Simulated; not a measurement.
Molecular dynamics of Li3Co4P4O16, charge -1

Input file:

```yaml
accuracy: low
crystal:
  lattice:
    - [5.151472, 0.0, 0.0]
    - [0.0, 8.96943, 0.0]
    - [-5.01608, 0.0, 9.353011]
  atoms:
    - { symbol: Li, position: [0.237785, 0.2497605, 0.742591] }
    - { symbol: Li, position: [0.737823, 0.7498335, 0.742643] }
    - { symbol: Li, position: [0.737823, 0.2501665, 0.242643] }
    - { symbol: Co, position: [0.34398, 0.0833955, 0.347106], spin: 1.8 }
    - { symbol: Co, position: [0.34398, 0.9166045, 0.847106], spin: 1.8 }
    - { symbol: Co, position: [0.844208, 0.5834275, 0.347337], spin: 1.8 }
    - { symbol: Co, position: [0.844208, 0.4165725, 0.847337], spin: 1.8 }
    - { symbol: P, position: [0.213241, 0.5803635, 0.712305] }
    - { symbol: P, position: [0.712881, 0.0803865, 0.712083] }
    - { symbol: P, position: [0.213241, 0.4196365, 0.212305] }
    - { symbol: P, position: [0.712881, 0.9196135, 0.212083] }
    - { symbol: O, position: [0.404313, 0.7239205, 0.770397] }
    - { symbol: O, position: [0.903841, 0.2240415, 0.770026] }
    - { symbol: O, position: [0.404313, 0.2760795, 0.270397] }
    - { symbol: O, position: [0.903841, 0.7759585, 0.270026] }
    - { symbol: O, position: [0.082017, 0.5741995, 0.550134] }
    - { symbol: O, position: [0.581058, 0.0740105, 0.549922] }
    - { symbol: O, position: [0.082017, 0.4258005, 0.050134] }
    - { symbol: O, position: [0.581058, 0.9259895, 0.049922] }
    - { symbol: O, position: [0.412896, 0.4405965, 0.779737] }
    - { symbol: O, position: [0.912834, 0.9407045, 0.779439] }
    - { symbol: O, position: [0.412896, 0.5594035, 0.279737] }
    - { symbol: O, position: [0.912834, 0.0592955, 0.279439] }
    - { symbol: O, position: [0.967143, 0.5807695, 0.758439] }
    - { symbol: O, position: [0.466935, 0.0807485, 0.758337] }
    - { symbol: O, position: [0.967143, 0.4192305, 0.258439] }
    - { symbol: O, position: [0.466935, 0.9192515, 0.258337] }
magnetization:
  spin_polarized: true
total_charge: -1
basis:
  ecutwfc: 420.0
kpoints:
  mp_grid: { grid: [2, 1, 1] }
hamiltonian:
  xc: pbe
scf:
  occupations: { method: fermi_dirac, width: 0.05 }
  lower_state_search: "off"
md:
  timestep: 1
  n_steps: 200
  ensemble: nvt_nose_hoover
  temperature: 700.0
  initial_velocities: maxwell_boltzmann
  seed: 680377
  nose_hoover: { tau: 50.0, chain_length: 5 }
```

Run as:

```bash
$ dft run input.yaml --threads 2 --pin off --max-ram 5120MiB --backend cpu --events-out ev --progress --plain --runs-dir out
```

It starts from an unrelaxed structure (largest force component 1.83 eV/Å).

Output, in part (step lines):

```
md step     0: t =     0.00 fs  T =   700.0 K  F+E_penalty+E_count = -33225.39308954 eV  E_kin = 2.352532 eV  conserved = -33223.04055756 eV  (23 SCF iters)
md step     1: t =     1.00 fs  T =   689.9 K  F+E_penalty+E_count = -33225.35858702 eV  E_kin = 2.318533 eV  conserved = -33223.04005737 eV  (12 SCF iters)
md step     2: t =     2.00 fs  T =   667.5 K  F+E_penalty+E_count = -33225.28257774 eV  E_kin = 2.243244 eV  conserved = -33223.03937030 eV  (12 SCF iters)
md step     3: t =     3.00 fs  T =   635.8 K  F+E_penalty+E_count = -33225.17525178 eV  E_kin = 2.136819 eV  conserved = -33223.03858590 eV  (12 SCF iters)
md step     4: t =     4.00 fs  T =   598.4 K  F+E_penalty+E_count = -33225.04853074 eV  E_kin = 2.011160 eV  conserved = -33223.03778627 eV  (12 SCF iters)
md step     5: t =     5.00 fs  T =   559.0 K  F+E_penalty+E_count = -33224.91472244 eV  E_kin = 1.878563 eV  conserved = -33223.03704839 eV  (13 SCF iters)
md step     6: t =     6.00 fs  T =   520.8 K  F+E_penalty+E_count = -33224.78526588 eV  E_kin = 1.750446 eV  conserved = -33223.03644244 eV  (12 SCF iters)
md step     7: t =     7.00 fs  T =   486.9 K  F+E_penalty+E_count = -33224.66960154 eV  E_kin = 1.636230 eV  conserved = -33223.03602536 eV  (10 SCF iters)
[... lines left out ...]
```

The steps, from the saved trajectory:

```json
{"time (fs)": "0", "T (K)": "700", "potential energy less start (eV)": "0.000", "conserved less start (meV/atom)": "0.00"}
{"time (fs)": "6", "T (K)": "521", "potential energy less start (eV)": "0.608", "conserved less start (meV/atom)": "0.15"}
{"time (fs)": "12", "T (K)": "414", "potential energy less start (eV)": "0.977", "conserved less start (meV/atom)": "0.15"}
{"time (fs)": "18", "T (K)": "436", "potential energy less start (eV)": "0.933", "conserved less start (meV/atom)": "0.11"}
{"time (fs)": "24", "T (K)": "409", "potential energy less start (eV)": "1.068", "conserved less start (meV/atom)": "0.09"}
{"time (fs)": "30", "T (K)": "360", "potential energy less start (eV)": "1.289", "conserved less start (meV/atom)": "0.17"}
{"time (fs)": "36", "T (K)": "442", "potential energy less start (eV)": "1.091", "conserved less start (meV/atom)": "0.05"}
{"time (fs)": "42", "T (K)": "327", "potential energy less start (eV)": "1.568", "conserved less start (meV/atom)": "0.18"}
{"time (fs)": "48", "T (K)": "319", "potential energy less start (eV)": "1.670", "conserved less start (meV/atom)": "0.18"}
{"time (fs)": "54", "T (K)": "467", "potential energy less start (eV)": "1.265", "conserved less start (meV/atom)": "0.14"}
{"time (fs)": "60", "T (K)": "556", "potential energy less start (eV)": "1.067", "conserved less start (meV/atom)": "0.07"}
{"time (fs)": "66", "T (K)": "410", "potential energy less start (eV)": "1.638", "conserved less start (meV/atom)": "0.22"}
{"time (fs)": "72", "T (K)": "450", "potential energy less start (eV)": "1.557", "conserved less start (meV/atom)": "0.12"}
{"time (fs)": "78", "T (K)": "448", "potential energy less start (eV)": "1.630", "conserved less start (meV/atom)": "0.16"}
{"time (fs)": "84", "T (K)": "430", "potential energy less start (eV)": "1.750", "conserved less start (meV/atom)": "0.19"}
{"time (fs)": "90", "T (K)": "500", "potential energy less start (eV)": "1.588", "conserved less start (meV/atom)": "0.16"}
{"time (fs)": "96", "T (K)": "503", "potential energy less start (eV)": "1.659", "conserved less start (meV/atom)": "0.14"}
{"time (fs)": "102", "T (K)": "401", "potential energy less start (eV)": "2.083", "conserved less start (meV/atom)": "0.25"}
{"time (fs)": "108", "T (K)": "539", "potential energy less start (eV)": "1.696", "conserved less start (meV/atom)": "0.17"}
{"time (fs)": "114", "T (K)": "701", "potential energy less start (eV)": "1.261", "conserved less start (meV/atom)": "0.14"}
{"time (fs)": "120", "T (K)": "682", "potential energy less start (eV)": "1.427", "conserved less start (meV/atom)": "0.20"}
{"time (fs)": "126", "T (K)": "668", "potential energy less start (eV)": "1.561", "conserved less start (meV/atom)": "0.23"}
{"time (fs)": "132", "T (K)": "757", "potential energy less start (eV)": "1.333", "conserved less start (meV/atom)": "0.18"}
{"time (fs)": "138", "T (K)": "780", "potential energy less start (eV)": "1.323", "conserved less start (meV/atom)": "0.17"}
{"time (fs)": "144", "T (K)": "730", "potential energy less start (eV)": "1.537", "conserved less start (meV/atom)": "0.19"}
{"time (fs)": "150", "T (K)": "692", "potential energy less start (eV)": "1.704", "conserved less start (meV/atom)": "0.19"}
{"time (fs)": "156", "T (K)": "663", "potential energy less start (eV)": "1.835", "conserved less start (meV/atom)": "0.19"}
{"time (fs)": "162", "T (K)": "608", "potential energy less start (eV)": "2.051", "conserved less start (meV/atom)": "0.21"}
{"time (fs)": "168", "T (K)": "661", "potential energy less start (eV)": "1.908", "conserved less start (meV/atom)": "0.22"}
{"time (fs)": "174", "T (K)": "743", "potential energy less start (eV)": "1.674", "conserved less start (meV/atom)": "0.12"}
{"time (fs)": "180", "T (K)": "639", "potential energy less start (eV)": "2.065", "conserved less start (meV/atom)": "0.27"}
{"time (fs)": "186", "T (K)": "678", "potential energy less start (eV)": "1.970", "conserved less start (meV/atom)": "0.12"}
{"time (fs)": "192", "T (K)": "500", "potential energy less start (eV)": "2.610", "conserved less start (meV/atom)": "0.26"}
{"time (fs)": "198", "T (K)": "478", "potential energy less start (eV)": "2.727", "conserved less start (meV/atom)": "0.26"}
```

The run went to its last step. The conserved energy stayed within 0.29 meV per atom of its start (net change 0.21 meV per atom), so the integration is sound. A run of 0.2 ps of so small a system gives no equilibrium averages. No Hubbard correction was used and the magnetic state wasn't searched. Limits of this set-up: coarse k mesh, a small cell, in which the defect meets its images, a typed lattice constant that wasn't relaxed here, low accuracy level, charged cell in a uniform background, uncorrected.

Mean squared displacements from the first frame to the last, about the centre of mass: Li 0.55 Å², Co 0.12 Å², P 0.07 Å², O 0.19 Å².

Last frame:

```xyz
27
Lattice="5.1515 0.0000 0.0000 0.0000 8.9694 0.0000 -5.0161 0.0000 9.3530" Properties=species:S:1:pos:R:3
Li -2.786 2.082 8.121
Li -0.079 6.743 6.828
Li 2.894 2.097 2.175
Co -0.058 0.608 3.256
Co -2.550 8.430 7.865
Co 3.005 4.933 3.250
Co -0.121 3.987 8.114
P -2.614 5.250 6.696
P -0.016 0.965 6.755
P 0.317 3.563 1.864
P 2.597 8.144 1.764
O -1.839 6.523 7.254
O 0.639 2.327 7.139
O 0.797 2.119 2.049
O 3.311 6.920 2.447
O -2.564 5.254 5.217
O -0.304 1.045 5.261
O 0.630 4.052 0.448
O 2.624 7.950 0.216
O -1.886 3.858 7.396
O 0.854 8.656 7.117
O 1.034 4.406 2.957
O 3.454 0.478 2.166
O 1.058 5.325 7.293
O -1.412 0.943 7.681
O 3.886 3.550 2.133
O 1.141 8.434 2.217
```

Time of the run: 31 min on 2 threads of Intel(R) Xeon(R) Platinum 8488C (Sapphire Rapids), with other jobs on the host, peak memory 1.1 GiB.
